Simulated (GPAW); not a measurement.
# KAlO3 (Pm-3m) in GPAW: further runs

Runs on KAlO3. Level: PBEsol. Tasks: relaxation of cell and atoms.

All numbers are computed with GPAW 26.7.0; they aren't measurements. Logs are shortened: lines on timing, memory, paths and dates and some standing lists are left out, and cuts for length are marked. The log counts tension as positive stress, the text compression.

### Step 1. The crystal as given

The structure is cubic, space group Pm-3m (No. 221). Conventional cell: a = 3.867 Å, b = 3.867 Å, c = 3.867 Å, α = 90.00°, β = 90.00°, γ = 90.00°. Around K (site symmetry m-3m) lie 12 O at 2.73 Å. Around Al (site symmetry m-3m) lie 6 O at 1.93 Å. O (site symmetry 4/mmm) has 2 Al at 1.93 Å as nearest neighbours.

The cell comes from a database or a generator and needn't be the stable form of this composition.

### Step 2. Relaxation of cell and atoms, PBEsol, target pressure 5 GPa, at which the enthalpy is minimised

Contents of run.py:

```python
from ase import Atoms
from ase.filters import FrechetCellFilter
from ase.io import write
from ase.optimize import BFGS
from ase.units import GPa
from gpaw import GPAW, PW, setup_paths

setup_paths.insert(0, '.')

atoms = Atoms(['K', 'Al', 'O', 'O', 'O'],
              cell=[[3.867014, 0.0, 0.0],
                    [0.0, 3.867014, 0.0],
                    [0.0, 0.0, 3.867014]],
              scaled_positions=[[0.0, 0.0, 0.0],
                                [0.5, 0.5, 0.5],
                                [0.0, 0.5, 0.5],
                                [0.5, 0.0, 0.5],
                                [0.5, 0.5, 0.0]],
              pbc=True)

calc = GPAW(mode=PW(800),
            xc='PBEsol',
            kpts={'size': (7, 7, 7), 'gamma': True},
            occupations={'name': 'fermi-dirac', 'width': 0.05},
            nbands=28,
            convergence={'density': 1e-05, 'forces': 0.0001},
            maxiter=150,
            txt='gpaw.txt')
atoms.calc = calc
opt = BFGS(FrechetCellFilter(atoms, scalar_pressure=5 * GPa), trajectory='relax.traj', logfile='-')
done = opt.run(fmax=0.02, steps=60)
calc.write('gs.gpw')
write('result.traj', atoms)
print('Converged:', done)
print('Cell:', atoms.cell.cellpar().round(4))
print('Volume:', round(atoms.get_volume(), 4))
print(atoms.get_scaled_positions().round(5))
```

Potentials or basis: PAW data sets generated in the run's folder for this functional, pw.

Launch:

```sh
gpaw-setup -f PBEsol Al K O
OMP_NUM_THREADS=1 python run.py
```

gpaw.txt:

```text
__  _  _
 | _ |_)|_||  |
 |__||  | ||/\| - 26.7.0

Input parameters:
  mode=PW(ecut=800.0),
  convergence={'density': 1e-05, 'forces': 0.0001},
  kpts=MonkhorstPack(size=(7, 7, 7), gamma=True),
  maxiter=150,
  nbands=28,
  occupations=Occupations(name='fermi-dirac', width=0.05),
  xc=XC(name='PBEsol')

Diagonalizing LCAO Hamiltonian
Converting LCAO to pw mode
   .--------.
  /|        |
 * |        |
 |O|   Al   |
 | |        |
 | .-O------.
 |/    O   /
 K--------*

Atoms  # Å, Bohr magnetons
|   | symbol |        x |        y |        z |    initial magnetic moments |
|---|--------|----------|----------|----------|-----------------------------|
| 0 |      K | 0.000000 | 0.000000 | 0.000000 | ( 0.0000,  0.0000,  0.0000) |
| 1 |     Al | 1.933507 | 1.933507 | 1.933507 | ( 0.0000,  0.0000,  0.0000) |
| 2 |      O | 0.000000 | 1.933507 | 1.933507 | ( 0.0000,  0.0000,  0.0000) |
| 3 |      O | 1.933507 | 0.000000 | 1.933507 | ( 0.0000,  0.0000,  0.0000) |
| 4 |      O | 1.933507 | 1.933507 | 0.000000 | ( 0.0000,  0.0000,  0.0000) |

Unit cell  # Å
| periodic |        x |        y |        z |  lengths |    angles |
|----------|----------|----------|----------|----------|-----------|
|      yes | 3.867014 | 0.000000 | 0.000000 | 3.867014 | 90.000000 |
|      yes | 0.000000 | 3.867014 | 0.000000 | 3.867014 | 90.000000 |
|      yes | 0.000000 | 0.000000 | 3.867014 | 3.867014 | 90.000000 |

Number of symmetries: 48
Symmetry operations  # r_c * U_cc + t_c -> r_c
|    | kind |            matrix            |
|----|------|------------------------------|
|  0 |  E   |  1, 0, 0,  0, 1, 0,  0, 0, 1 |
|  1 |  σ   |  1, 0, 0,  0, 1, 0,  0, 0,-1 |
|  2 |  σ   |  1, 0, 0,  0, 0, 1,  0, 1, 0 |
|  3 |  C4  |  1, 0, 0,  0, 0, 1,  0,-1, 0 |
|  4 |  C4  |  1, 0, 0,  0, 0,-1,  0, 1, 0 |
|  5 |  σ   |  1, 0, 0,  0, 0,-1,  0,-1, 0 |
|  6 |  σ   |  1, 0, 0,  0,-1, 0,  0, 0, 1 |
|  7 |  C2  |  1, 0, 0,  0,-1, 0,  0, 0,-1 |
|  8 |  σ   |  0, 1, 0,  1, 0, 0,  0, 0, 1 |
[... 252 lines left out ...]
No gap
No difference between direct/indirect transitions

Stress tensor  # eV/Ang^3
|         x |         y |        z |
|-----------|-----------|----------|
|  0.032181 | -0.000000 | 0.000000 |
| -0.000000 |  0.032181 | 0.000000 |
|  0.000000 |  0.000000 | 0.032181 |

Forces  # eV/Ang
|        x |        y |       z |
|----------|----------|---------|
|  0.00000 | -0.00000 | 0.00000 |  # K    0
|  0.00000 |  0.00000 | 0.00000 |  # Al   1
| -0.00000 |  0.00000 | 0.00000 |  # O    2
|  0.00000 |  0.00000 | 0.00000 |  # O    3
| -0.00000 |  0.00000 | 0.00000 |  # O    4
[... 8 lines left out ...]
Atoms  # Å, Bohr magnetons
|   | symbol |         x |         y |        z |    initial magnetic moments |
[... 293 lines left out ...]
|  0.00000 |  0.00000 |  0.00000 |  # O    2
|  0.00000 |  0.00000 |  0.00000 |  # O    3
| -0.00000 |  0.00000 |  0.00000 |  # O    4
[... 8 lines left out ...]
Atoms  # Å, Bohr magnetons
|   | symbol |         x |         y |        z |    initial magnetic moments |
|---|--------|-----------|-----------|----------|-----------------------------|
| 0 |      K | -0.000000 | -0.000000 | 0.000000 | ( 0.0000,  0.0000,  0.0000) |
| 1 |     Al |  1.879850 |  1.879850 | 1.879850 | ( 0.0000,  0.0000,  0.0000) |
| 2 |      O | -0.000000 |  1.879850 | 1.879850 | ( 0.0000,  0.0000,  0.0000) |
| 3 |      O |  1.879850 | -0.000000 | 1.879850 | ( 0.0000,  0.0000,  0.0000) |
| 4 |      O |  1.879850 |  1.879850 | 0.000000 | ( 0.0000,  0.0000,  0.0000) |

Unit cell  # Å
| periodic |         x |         y |        z |  lengths |    angles |
|----------|-----------|-----------|----------|----------|-----------|
|      yes |  3.759700 | -0.000000 | 0.000000 | 3.759700 | 90.000000 |
|      yes | -0.000000 |  3.759700 | 0.000000 | 3.759700 | 90.000000 |
|      yes | -0.000000 |  0.000000 | 3.759700 | 3.759700 | 90.000000 |

Number of symmetries: 48
Symmetry operations  # r_c * U_cc + t_c -> r_c
|    | kind |            matrix            |
|----|------|------------------------------|
|  0 |  E   |  1, 0, 0,  0, 1, 0,  0, 0, 1 |
|  1 |  σ   |  1, 0, 0,  0, 1, 0,  0, 0,-1 |
|  2 |  σ   |  1, 0, 0,  0, 0, 1,  0, 1, 0 |
|  3 |  C4  |  1, 0, 0,  0, 0, 1,  0,-1, 0 |
|  4 |  C4  |  1, 0, 0,  0, 0,-1,  0, 1, 0 |
|  5 |  σ   |  1, 0, 0,  0, 0,-1,  0,-1, 0 |
|  6 |  σ   |  1, 0, 0,  0,-1, 0,  0, 0, 1 |
|  7 |  C2  |  1, 0, 0,  0,-1, 0,  0, 0,-1 |
|  8 |  σ   |  0, 1, 0,  1, 0, 0,  0, 0, 1 |
[... 252 lines left out ...]
No gap
No difference between direct/indirect transitions

Stress tensor  # eV/Ang^3
|         x |         y |         z |
|-----------|-----------|-----------|
| -0.037806 | -0.000000 |  0.000000 |
| -0.000000 | -0.037806 |  0.000000 |
|  0.000000 |  0.000000 | -0.037806 |

Forces  # eV/Ang
|        x |        y |        z |
|----------|----------|----------|
| -0.00000 |  0.00000 |  0.00000 |  # K    0
|  0.00000 |  0.00000 | -0.00000 |  # Al   1
| -0.00000 | -0.00000 | -0.00000 |  # O    2
|  0.00000 |  0.00000 |  0.00000 |  # O    3
|  0.00000 |  0.00000 |  0.00000 |  # O    4
[... 8 lines left out ...]
Atoms  # Å, Bohr magnetons
|   | symbol |         x |         y |        z |    initial magnetic moments |
|---|--------|-----------|-----------|----------|-----------------------------|
| 0 |      K | -0.000000 | -0.000000 | 0.000000 | ( 0.0000,  0.0000,  0.0000) |
| 1 |     Al |  1.884443 |  1.884443 | 1.884443 | ( 0.0000,  0.0000,  0.0000) |
| 2 |      O | -0.000000 |  1.884443 | 1.884443 | ( 0.0000,  0.0000,  0.0000) |
| 3 |      O |  1.884443 | -0.000000 | 1.884443 | ( 0.0000,  0.0000,  0.0000) |
| 4 |      O |  1.884443 |  1.884443 | 0.000000 | ( 0.0000,  0.0000,  0.0000) |

Unit cell  # Å
| periodic |         x |         y |         z |  lengths |    angles |
|----------|-----------|-----------|-----------|----------|-----------|
|      yes |  3.768885 | -0.000000 | -0.000000 | 3.768885 | 90.000000 |
|      yes | -0.000000 |  3.768885 | -0.000000 | 3.768885 | 90.000000 |
|      yes | -0.000000 |  0.000000 |  3.768885 | 3.768885 | 90.000000 |

Number of symmetries: 48
Symmetry operations  # r_c * U_cc + t_c -> r_c
|    | kind |            matrix            |
|----|------|------------------------------|
|  0 |  E   |  1, 0, 0,  0, 1, 0,  0, 0, 1 |
|  1 |  σ   |  1, 0, 0,  0, 1, 0,  0, 0,-1 |
|  2 |  σ   |  1, 0, 0,  0, 0, 1,  0, 1, 0 |
|  3 |  C4  |  1, 0, 0,  0, 0, 1,  0,-1, 0 |
|  4 |  C4  |  1, 0, 0,  0, 0,-1,  0, 1, 0 |
|  5 |  σ   |  1, 0, 0,  0, 0,-1,  0,-1, 0 |
|  6 |  σ   |  1, 0, 0,  0,-1, 0,  0, 0, 1 |
|  7 |  C2  |  1, 0, 0,  0,-1, 0,  0, 0,-1 |
|  8 |  σ   |  0, 1, 0,  1, 0, 0,  0, 0, 1 |
[... 251 lines left out ...]
No gap
No difference between direct/indirect transitions

Stress tensor  # eV/Ang^3
|         x |         y |         z |
|-----------|-----------|-----------|
| -0.030699 | -0.000000 |  0.000000 |
| -0.000000 | -0.030699 |  0.000000 |
|  0.000000 |  0.000000 | -0.030699 |

Forces  # eV/Ang
|        x |        y |        z |
|----------|----------|----------|
|  0.00000 |  0.00000 |  0.00000 |  # K    0
|  0.00000 |  0.00000 | -0.00000 |  # Al   1
| -0.00000 | -0.00000 |  0.00000 |  # O    2
|  0.00000 |  0.00000 |  0.00000 |  # O    3
|  0.00000 |  0.00000 |  0.00000 |  # O    4

# Writing to gs.gpw (mode='')
```

Wall time 90 s (1 thread of Arm Neoverse V2, shared host); peak memory 0.24 GiB.

Results:

```yaml
Free_energy: -29.8782 eV
Relaxed_volume: 10.71 Å³/atom
Relaxed_cell: a = 3.769 Å, b = 3.769 Å, c = 3.769 Å, α = 90.00°, β = 90.00°, γ = 90.00°
Space_group_after_relaxing_to_0.05_Å: Pm-3m (No. 221)
Energy_change_on_relaxing_the_enthalpy_is_what_falls: -1.9 meV/atom
Ionic_steps: 4
Pressure_after_relaxing: 4.9 GPa
Band_gap_on_the_k_mesh: none (metal or under the smearing width)
```

The path:
```
step  energy change (eV)  largest force (eV/Å)  pressure (GPa)  volume (Å³)
   1              0.0000                0.0000           -5.16        57.83
   2             -0.0105                0.0000           -4.46        57.46
   3              0.0045                0.0000            6.06        53.14
   4             -0.0093                0.0000            4.92        53.54
```

Final structure:
```xyz
5
Lattice="3.7689 0.0000 0.0000 0.0000 3.7689 0.0000 0.0000 0.0000 3.7689" Properties=species:S:1:pos:R:3 pbc="T T T"
K     0.0000    0.0000    0.0000
Al    1.8844    1.8844    1.8844
O     0.0000    1.8844    1.8844
O     1.8844    0.0000    1.8844
O     1.8844    1.8844    0.0000
```

Levels at points of the mesh, in eV from the Fermi level:
```csv
k point,band 12,band 13,band 14,band 15,band 16,band 17,band 18,band 19
"(0.00, 0.00, 0.00)",-0.56,-0.56,0.10,0.10,0.10,7.70,8.92,8.92
```

Caveat: the real-space grid changes only in steps as the cell moves.

[end of part 1 of 2]
